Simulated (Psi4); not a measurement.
# CH2Br2 (dibromomethane) at BHLYP/def2-SVPD

Aim: the vertical electron affinity of CH2Br2 (dibromomethane) at BHLYP/def2-SVPD, from 2 runs. 

Program for the calculation: Psi4 1.11.

2 further runs of the same task are left out: 2 set aside as unsound or not needed. Runs told in other sessions of the task aren't counted.

**The experiment to reproduce.**

From NIST CCCBDB, for the gas: dipole moment 1.43 D.

How close the calculation comes is told below.

### 1 The molecule

CH2Br2: 5 atoms, total charge 0, spin state singlet. SMILES: `BrCBr`. Geometry: relaxed at PBE0-D4/def2-TZVP.

Bond lengths: Br1–C2 1.922 Å, C2–Br3 1.922 Å, C2–H4 1.084 Å, C2–H5 1.084 Å. Angles: Br1–C2–Br3 113.8°, Br1–C2–H4 107.8°, Br1–C2–H5 107.8°, Br3–C2–H4 107.8°, Br3–C2–H5 107.8°, H4–C2–H5 112.1°.

### 2 Energy and forces at BHLYP/def2-SVPD

input.dat

```
memory 2200 MB

molecule mol {
  0 1
  Br    -1.10051980    -1.65037341     2.83519390
  C     -0.19851573     0.23445832    -0.13600359
  Br     3.04907310    -0.65033035    -1.50106615
  H     -0.14329793     2.21725346     0.37424136
  H     -1.60673964    -0.15098912    -1.57238442
  units au
  symmetry c1
  no_reorient
  no_com
}

set globals {
  puream               true
  e_convergence        1e-09
  d_convergence        1e-08
  scf_type             pk
  dft_radial_points    99
  dft_spherical_points 590
}

gradient('bhhlyp/def2-SVPD')
print_variables()
```

On the command line:

```bash
$ psi4 input.dat output.dat -n 1
```

output.dat, cut to the lines that bear on the results:

```text
[...]
  Running in c1 symmetry.
[...]
  Nuclear repulsion =  353.005280983519356
[...]
  Multiplicity = 1
[...]
  Nalpha       = 39
  Nbeta        = 39
[...]
    Number of basis functions: 118
[...]
   @RKS iter   1: -5186.45655130937485   -2.79407e+00   1.47447e-02 ADIIS/DIIS
[...]
   @RKS iter  11: -5186.91912719604989    8.18545e-12   1.09008e-09 DIIS
[...]
    Orbital Energies [Eh]
    ---------------------
    Doubly Occupied:
       1A   -485.558875     2A   -485.558857     3A    -63.507528
       4A    -63.507515     5A    -57.164905     6A    -57.164891
       7A    -57.161890     8A    -57.161882     9A    -57.161807
      10A    -57.161798    11A    -10.712985    12A     -9.148095
      13A     -9.148083    14A     -6.899803    15A     -6.899794
      16A     -6.887939    17A     -6.887931    18A     -6.887609
      19A     -6.887601    20A     -2.873911    21A     -2.873893
      22A     -2.870025    23A     -2.870012    24A     -2.869736
      25A     -2.869727    26A     -2.859251    27A     -2.859250
      28A     -2.859242    29A     -2.859241    30A     -0.966636
      31A     -0.882303    32A     -0.748676    33A     -0.567030
      34A     -0.504340    35A     -0.478312    36A     -0.365442
[...]
  @RKS Final Energy: -5186.91912719604989
   => Energetics <=
    Nuclear Repulsion Energy =            353.0052809835193557
    One-Electron Energy =               -7920.5030392867583942
    Two-Electron Energy =                2476.8493414010631568
    DFT Exchange-Correlation Energy =     -96.2707102938735204
    Empirical Dispersion Energy =           0.0000000000000000
    VV10 Nonlocal Energy =                  0.0000000000000000
    Total Energy =                      -5186.9191271960489757
[...]
 Multipole Moments:
 ------------------------------------------------------------------------------------
     Multipole            Electronic (a.u.)      Nuclear  (a.u.)        Total (a.u.)
 ------------------------------------------------------------------------------------
 L = 1.  Multiply by 2.5417464519 to convert [e a0] to [Debye]
 Dipole X            :        -65.6094744           65.2582335           -0.3512408
 Dipole Y            :         77.4664396          -77.0516173            0.4148223
 Dipole Z            :        -44.9209182           44.6803067           -0.2406115
 Magnitude           :                                                    0.5944254
[...]
  -Total Gradient:
     Atom            X                  Y                   Z
    ------   -----------------  -----------------  -----------------
       1        0.000550757348     0.000592935939    -0.001134977967
       2       -0.000013599786     0.000035265029    -0.000036314441
       3       -0.001214874937     0.000174984081     0.000700524536
       4        0.000552917614    -0.000062705827     0.000518645057
       5        0.000130799947    -0.000747568393    -0.000043762933
[...]
```

Wall time 36 s (1 thread of Intel Xeon Platinum 8375C at 2.90GHz (Ice Lake), shared host); peak memory 0.69 GiB.

### 3 The doublet anion, same level

input.in

```
memory 2200 MB

molecule system {
  -1 2
  Br
  C 1 r2
  Br 2 r3 1 a3
  H 2 r4 3 a4 1 d4
  H 2 r5 4 a5 3 d5

  r2 = 1.922175
  r3 = 1.922092
  a3 = 113.76819
  r4 = 1.083829
  a4 = 107.77884
  d4 = 119.4386
  r5 = 1.083826
  a5 = 112.05163
  d5 = -118.41518
  symmetry c1
}

set globals {
  basis def2-SVPD
  reference uks
  puream true
  e_convergence 1e-09
  d_convergence 1e-08
  scf_type pk
  dft_radial_points 99
  dft_spherical_points 590
  maxiter 100
}

e, wfn = gradient("bhhlyp", return_wfn=True)
```

On the command line:

```bash
$ psi4 -i input.in -o input.out -n 1
```

input.out, cut to the lines that bear on the results:

```text
[...]
  Running in c1 symmetry.
[...]
  Nuclear repulsion =  353.005302791344604
[...]
  Multiplicity = 2
[...]
  Nalpha       = 40
  Nbeta        = 39
[...]
    Number of basis functions: 118
[...]
   @UKS iter   1: -5186.28069567606417   -2.61821e+00   1.53941e-02 ADIIS/DIIS
[...]
   @UKS iter  14: -5186.89407343461062   -2.54659e-11   9.24105e-09 DIIS
[...]
   @S^2 Observed:                7.551017011E-01
[...]
  @UKS Final Energy: -5186.89407343461062
   => Energetics <=
    Nuclear Repulsion Energy =            353.0053027913446044
    One-Electron Energy =               -7936.2036784308656934
    Two-Electron Energy =                2492.6989930614463447
    DFT Exchange-Correlation Energy =     -96.3946908565357177
    Empirical Dispersion Energy =           0.0000000000000000
    VV10 Nonlocal Energy =                  0.0000000000000000
    Total Energy =                      -5186.8940734346106183
  UHF NO Occupations:
  HONO-2 :   38  A 1.9991149
  HONO-1 :   39  A 1.9986437
[...]
 Multipole Moments:
 ------------------------------------------------------------------------------------
     Multipole            Electronic (a.u.)      Nuclear  (a.u.)        Total (a.u.)
 ------------------------------------------------------------------------------------
 L = 1.  Multiply by 2.5417464519 to convert [e a0] to [Debye]
 Dipole X            :          0.0000067           -0.0000071           -0.0000004
 Dipole Y            :         -3.4441292            3.7637931            0.3196639
 Dipole Z            :         -2.2458886            2.4550715            0.2091829
 Magnitude           :                                                    0.3820242
[...]
  -Total Gradient:
     Atom            X                  Y                   Z
    ------   -----------------  -----------------  -----------------
       1       -0.000000217858    -0.008065728239     0.059416964338
       2        0.000002165633    -0.034381764489    -0.022422809680
       3       -0.000000033029     0.051118824866    -0.031328765299
       4        0.003220872575    -0.004339475257    -0.002835372487
       5       -0.003222787395    -0.004340532121    -0.002835681976
[...]
```

Wall time 47 s (1 thread of Intel Xeon Platinum 8375C at 2.90GHz (Ice Lake), shared host); peak memory 0.69 GiB.

### 4 What came out

At BHLYP/def2-SVPD:

| quantity | value |
| --- | --- |
| singlet CH2Br2: total energy | -5186.91913 Eh |
| singlet CH2Br2: dipole moment | 1.51 D |
| singlet CH2Br2: HOMO energy | -9.33 eV |
| singlet CH2Br2: LUMO energy | -0.24 eV |
| singlet CH2Br2: HOMO–LUMO gap | 9.09 eV |
| singlet CH2Br2: largest force on an atom | 0.073 eV/Å |
| doublet anion: total energy | -5186.89407 Eh |
| doublet anion: HOMO energy (highest over α and β) | 1.58 eV |
| doublet anion: LUMO energy (lowest over α and β) | 4.21 eV |
| doublet anion: ⟨S²⟩ | 0.755 |
| doublet anion: largest force on an atom | 3.083 eV/Å |
| vertical electron affinity (to the doublet anion) | -0.682 eV |

In words: The anion lies 0.68 eV (15.7 kcal/mol) above the neutral: the electron isn't bound at this level, and such a value depends on the basis. With no_com the log's rotational constants are taken about the origin, not the centre of mass, so they aren't the molecule's. At BHLYP/def2-SVPD: Experiment gives 1.43 D for the dipole moment (NIST CCCBDB), so the computed value is 0.08 D (6 %) too high. The HOMO (doublet anion) lies at positive energy, 1.58 eV, from the functional's self-interaction, a short basis or an electron that isn't bound; only total energies against the neutral tell.
